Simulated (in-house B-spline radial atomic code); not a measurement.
**Lr⁸⁶⁺: excited configurations**

How much energy does it take to promote electrons of Lr⁸⁶⁺ to other shells? Each configuration is solved by itself and compared with the reference.

Method: Dirac-Hartree-Fock, average of configuration, Fermi nucleus, basis-set limit. Code: in-house B-spline radial atomic code version 1.

### 1 The system

```
element       : lawrencium (Z = 103)
charge        : +86
electrons     : 17
configuration : [Ne] 3s2 3p5
Hamiltonian   : Dirac-Coulomb
nucleus       : Fermi, rms radius 5.947 fm
```

The outer shells:

[Ne] 3s2 3p5
```
[Ne] core
3s [↑↓]
3p [↑↓][↑↓][↑ ]
```

The boxes draw the filling by Hund's rule, which heavy ions in jj coupling don't follow; these runs average over all states of the configuration.

Settings, as recorded:

```ini
Z = 103
electrons = 17.0
configuration = [Ne] 3s2 3p5
hamiltonian = dirac
method = hf
spin_polarised = False
nucleus = fermi
rms_radius = 5.946506266393366
mass_number = 266
atomic_mass = 266.119874
speed_of_light = 137.035999084
```

From the earlier run of the reference: total energy -27578.956881 hartree. Levels, eight at most:

```
orbital  occupation  energy (eV)  <r> (bohr)
  1s1/2           2    -162630.7     0.01143
  2s1/2           2     -38478.9     0.04663
  2p1/2           2     -37577.9     0.03707
  2p3/2           4     -30624.2     0.04857
  3s1/2           2     -15151.8      0.1169
  3p1/2     1.66667     -14800.5      0.1084
  3p3/2     3.33333     -12923.6      0.1259
```

### 2 [Ne] 3s2 3p4 5d1

The settings differ from step 1 so:

```diff
@@ -2,3 +2,3 @@
 electrons = 17.0
-configuration = [Ne] 3s2 3p5
+configuration = [Ne] 3s2 3p4 5d1
 hamiltonian = dirac
```

From the run's result record (rounded, not every field):

```text
{
  "status": "converged",
  "iterations": 7,
  "energy [hartree]": {"total": -27239.6729643, "kinetic": 38383.3317674, "nuclear": -67467.3527443, "coulomb": 2100.50513977, "exact_exchange": -256.157127252},
  "breit [hartree]": {"gaunt": 50.54515, "retardation": -4.496066, "frequency_dependence": -1.538793},
  "qed [hartree]": {"self_energy": 55.52208, "uehling": -16.91248, "wichmann_kroll": 1.007667},
  "recoil [hartree]": 0.03673038,
  "total_with_corrections [hartree]": -27155.508676,
  "orbitals [hartree, bohr; first row names the columns]": [
    ["name", "occ", "eps", "<r>"],
    ["1s1/2", 2.0, -5984.3662, 0.011426],
    ["2s1/2", 2.0, -1420.0961, 0.046604],
    ["2p1/2", 2.0, -1387.2493, 0.037046],
    ["2p3/2", 4.0, -1131.286, 0.048525],
    ["3s1/2", 2.0, -560.33123, 0.11668],
    ["3p1/2", 1.3333, -548.08859, 0.10808],
    ["3p3/2", 2.6667, -478.76629, 0.12553],
    ["5d3/2", 0.4, -160.28475, 0.37124],
    ["5d5/2", 0.6, -157.47767, 0.37877]
  ],
  "sum_r [bohr^k]": {"-1": 655.4079, "1": 1.472215, "2": 0.2799719},
  "energy_minus_base [hartree]": 339.283917,
  "energy_minus_base_with_corrections [hartree]": 338.346454
}
```

Wall time 0.34 s (1 thread, shared host).

energy_minus_base is the energy less that of the reference run.

### 3 Configuration [Ne] 3s2 3p4 6f1

The settings differ from step 2 so:

```diff
@@ -2,3 +2,3 @@
 electrons = 17.0
-configuration = [Ne] 3s2 3p4 5d1
+configuration = [Ne] 3s2 3p4 6f1
 hamiltonian = dirac
```

Result record:

```text
{
  "status": "converged",
  "iterations": 7,
  "energy [hartree]": {"total": -27188.2258866, "kinetic": 38327.6677702, "nuclear": -67343.9292343, "coulomb": 2083.91507762, "exact_exchange": -255.879500183},
  "breit [hartree]": {"gaunt": 50.45639, "retardation": -4.475254, "frequency_dependence": -1.537879},
  "qed [hartree]": {"self_energy": 55.51995, "uehling": -16.91336, "wichmann_kroll": 1.007718},
  "recoil [hartree]": 0.03676846,
  "total_with_corrections [hartree]": -27104.1315559,
  "orbitals [hartree, bohr; first row names the columns]": [
    ["name", "occ", "eps", "<r>"],
    ["1s1/2", 2.0, -5985.5735, 0.011426],
    ["2s1/2", 2.0, -1421.1911, 0.0466],
    ["2p1/2", 2.0, -1388.3794, 0.037043],
    ["2p3/2", 4.0, -1132.3689, 0.048519],
    ["3s1/2", 2.0, -561.18707, 0.11665],
    ["3p1/2", 1.3333, -548.96841, 0.10805],
    ["3p3/2", 2.6667, -479.60328, 0.12549],
    ["6f5/2", 0.42857, -107.54368, 0.53604],
    ["6f7/2", 0.57143, -106.85927, 0.5402]
  ],
  "sum_r [bohr^k]": {"-1": 654.2096, "1": 1.634635, "2": 0.4484325},
  "energy_minus_base [hartree]": 390.730994,
  "energy_minus_base_with_corrections [hartree]": 389.723575
}
```

Run time: 0.34 s. Hardware: 1 thread, shared host.

### 4 Run with [He] 2s2 2p5 3s2 3p5 6d1

The settings differ from step 3 so:

```diff
@@ -2,3 +2,3 @@
 electrons = 17.0
-configuration = [Ne] 3s2 3p4 6f1
+configuration = [He] 2s2 2p5 3s2 3p5 6d1
 hamiltonian = dirac
```

Result record:

```text
{
  "status": "converged",
  "iterations": 15,
  "energy [hartree]": {"total": -26479.1798363, "kinetic": 37418.0794036, "nuclear": -65614.7050235, "coulomb": 1953.97759924, "exact_exchange": -236.531815656},
  "breit [hartree]": {"gaunt": 47.29994, "retardation": -4.1678, "frequency_dependence": -1.373419},
  "qed [hartree]": {"self_energy": 55.00746, "uehling": -16.87651, "wichmann_kroll": 1.004464},
  "recoil [hartree]": 0.03681019,
  "total_with_corrections [hartree]": -26398.2489011,
  "orbitals [hartree, bohr; first row names the columns]": [
    ["name", "occ", "eps", "<r>"],
    ["1s1/2", 2.0, -6000.9314, 0.011421],
    ["2s1/2", 2.0, -1428.978, 0.046485],
    ["2p1/2", 1.6667, -1325.8536, 0.034419],
    ["2p3/2", 3.3333, -1070.3564, 0.045562],
    ["3s1/2", 2.0, -564.29471, 0.11621],
    ["3p1/2", 1.6667, -625.34512, 0.11002],
    ["3p3/2", 3.3333, -553.14586, 0.12768],
    ["6d3/2", 0.4, -110.6345, 0.55391],
    ["6d5/2", 0.6, -108.99954, 0.56295]
  ],
  "sum_r [bohr^k]": {"-1": 637.4206, "1": 1.725776, "2": 0.4861408},
  "energy_minus_base [hartree]": 1099.77704,
  "energy_minus_base_with_corrections [hartree]": 1095.60623
}
```

Run time: 0.66 s. Hardware: 1 thread, shared host.

### 5 Run with [Ne] 3s1 3p5 7d1

The settings differ from step 4 so:

```diff
@@ -2,3 +2,3 @@
 electrons = 17.0
-configuration = [He] 2s2 2p5 3s2 3p5 6d1
+configuration = [Ne] 3s1 3p5 7d1
 hamiltonian = dirac
```

Result record:

```text
{
  "status": "converged",
  "iterations": 7,
  "energy [hartree]": {"total": -27102.2074952, "kinetic": 38091.0144206, "nuclear": -67011.0245645, "coulomb": 2069.94221427, "exact_exchange": -252.139565498},
  "breit [hartree]": {"gaunt": 50.61885, "retardation": -4.525459, "frequency_dependence": -1.606014},
  "qed [hartree]": {"self_energy": 54.7049, "uehling": -16.62435, "wichmann_kroll": 0.9923409},
  "recoil [hartree]": 0.03590252,
  "total_with_corrections [hartree]": -27018.6113339,
  "orbitals [hartree, bohr; first row names the columns]": [
    ["name", "occ", "eps", "<r>"],
    ["1s1/2", 2.0, -5986.2276, 0.011427],
    ["2s1/2", 2.0, -1421.594, 0.046637],
    ["2p1/2", 2.0, -1389.2143, 0.037041],
    ["2p3/2", 4.0, -1133.1739, 0.048518],
    ["3s1/2", 1.0, -562.75247, 0.11658],
    ["3p1/2", 1.6667, -549.30732, 0.10803],
    ["3p3/2", 3.3333, -479.80385, 0.12552],
    ["7d3/2", 0.4, -80.632547, 0.77326],
    ["7d5/2", 0.6, -79.622723, 0.78367]
  ],
  "sum_r [bohr^k]": {"-1": 650.97, "1": 1.878828, "2": 0.8044549},
  "energy_minus_base [hartree]": 476.749386,
  "energy_minus_base_with_corrections [hartree]": 475.243797
}
```

It took 0.39 s on 1 thread, shared host.

Radial density 4πr²n(r) and radial functions P(r) = rR(r):

```
r (bohr)      4πr²n    3s1/2    3p3/2    7d5/2
 0.00121      52.29   0.9236   0.0272   0.0001
 0.00182      79.62   1.1097   0.0562   0.0002
 0.00273      113.3   1.2647   0.1135   0.0007
 0.00410      147.0   1.3210   0.2242   0.0022
 0.00616      167.3   1.1661   0.4268   0.0068
 0.00924      162.7   0.6658   0.7654   0.0199
  0.0139      144.2  -0.2581   1.2580   0.0553
  0.0208      151.1  -1.3770   1.7725   0.1398
  0.0313      180.5  -1.9806   1.9063   0.3125
  0.0470      146.3  -1.0037   0.9814   0.5531
  0.0706      73.77   1.5325  -1.1635   0.6182
   0.106      65.69   3.2733  -2.9893   0.0413
   0.159      33.39   2.2613  -2.4918  -0.7423
   0.239      2.743   0.5415  -0.7759   0.2043
   0.359     0.2752   0.0316  -0.0655   0.5400
   0.539      1.031   0.0002  -0.0008  -1.0297
   0.810      2.040   0.0000   0.0000   1.4091
    1.22     0.2315   0.0000   0.0000   0.4953
    1.83  3.727e-05   0.0000   0.0000   0.0065
    2.74  2.773e-10   0.0000   0.0000   0.0000
```

Clear maxima of the radial density (full grid of the record): 0.0075, 0.031, 0.54, 0.81 bohr.

### 6 Configuration [He] 2s2 2p5 3s2 3p5 6s1

The settings differ from step 5 so:

```diff
@@ -2,3 +2,3 @@
 electrons = 17.0
-configuration = [Ne] 3s1 3p5 7d1
+configuration = [He] 2s2 2p5 3s2 3p5 6s1
 hamiltonian = dirac
```

Result record:

```text
{
  "status": "converged",
  "iterations": 15,
  "energy [hartree]": {"total": -26490.7653455, "kinetic": 37455.1654233, "nuclear": -65664.0299563, "coulomb": 1954.79239382, "exact_exchange": -236.693206433},
  "breit [hartree]": {"gaunt": 47.34285, "retardation": -4.170569, "frequency_dependence": -1.371269},
  "qed [hartree]": {"self_energy": 55.10746, "uehling": -16.9092, "wichmann_kroll": 1.006254},
  "recoil [hartree]": 0.03688935,
  "total_with_corrections [hartree]": -26409.7229337,
  "orbitals [hartree, bohr; first row names the columns]": [
    ["name", "occ", "eps", "<r>"],
    ["1s1/2", 2.0, -6000.7844, 0.011421],
    ["2s1/2", 2.0, -1428.9727, 0.046484],
    ["2p1/2", 1.6667, -1325.7963, 0.03442],
    ["2p3/2", 3.3333, -1070.3193, 0.045562],
    ["3s1/2", 2.0, -564.2857, 0.1162],
    ["3p1/2", 1.6667, -625.32563, 0.11002],
    ["3p3/2", 3.3333, -553.12221, 0.12768],
    ["6s1/2", 1.0, -121.23893, 0.53695]
  ],
  "sum_r [bohr^k]": {"-1": 637.9004, "1": 1.703347, "2": 0.4553347},
  "energy_minus_base [hartree]": 1088.19154,
  "energy_minus_base_with_corrections [hartree]": 1084.1322
}
```

Run time: 0.47 s. Hardware: 1 thread, shared host.

### 7 The excitation energies

| net move | configuration | energy above the reference (eV) | with Breit, QED, recoil (eV) | largest <r> (bohr) |
| --- | --- | --- | --- | --- |
| 3p → 5d | [Ne] 3s2 3p4 5d1 | 9232.39 | 9206.88 | 0.379 |
| 3p → 6f | [Ne] 3s2 3p4 6f1 | 10632.3 | 10604.9 | 0.540 |
| 3s → 7d | [Ne] 3s1 3p5 7d1 | 12973.0 | 12932.0 | 0.784 |
| 2p → 6s | [He] 2s2 2p5 3s2 3p5 6s1 | 29611.2 | 29500.7 | 0.537 |
| 2p → 6d | [He] 2s2 2p5 3s2 3p5 6d1 | 29926.5 | 29813.0 | 0.563 |

Quantum defects of the promoted electron, δ = n − ζ/√(−2ε) with ζ = 87 and ε its orbital energy in hartree:

| promotion | δ |
| --- | --- |
| 3p → 5d | 0.115 |
| 3p → 6f | 0.057 |
| 3s → 7d | 0.123 |
| 2p → 6s | 0.413 |
| 2p → 6d | 0.125 |

What this shows: The lowest of them is 3p → 5d at 9232.39 eV and the highest 2p → 6d at 29926.5 eV. 2 of them lie more than 2 % above the ionisation threshold that Koopmans' theorem gives (12923.6 eV), where such states can decay by emitting an electron. Of those tabulated, the defect is largest for 6s (0.41) and least for 6f (0.06); at this charge much of the defect is relativistic. Two partly filled shells share a symmetry and can mix in the average, which may lower the energy, for: 2p → 6s; 2p → 6d. These are averages over configurations, without correlation, not spectroscopic levels.
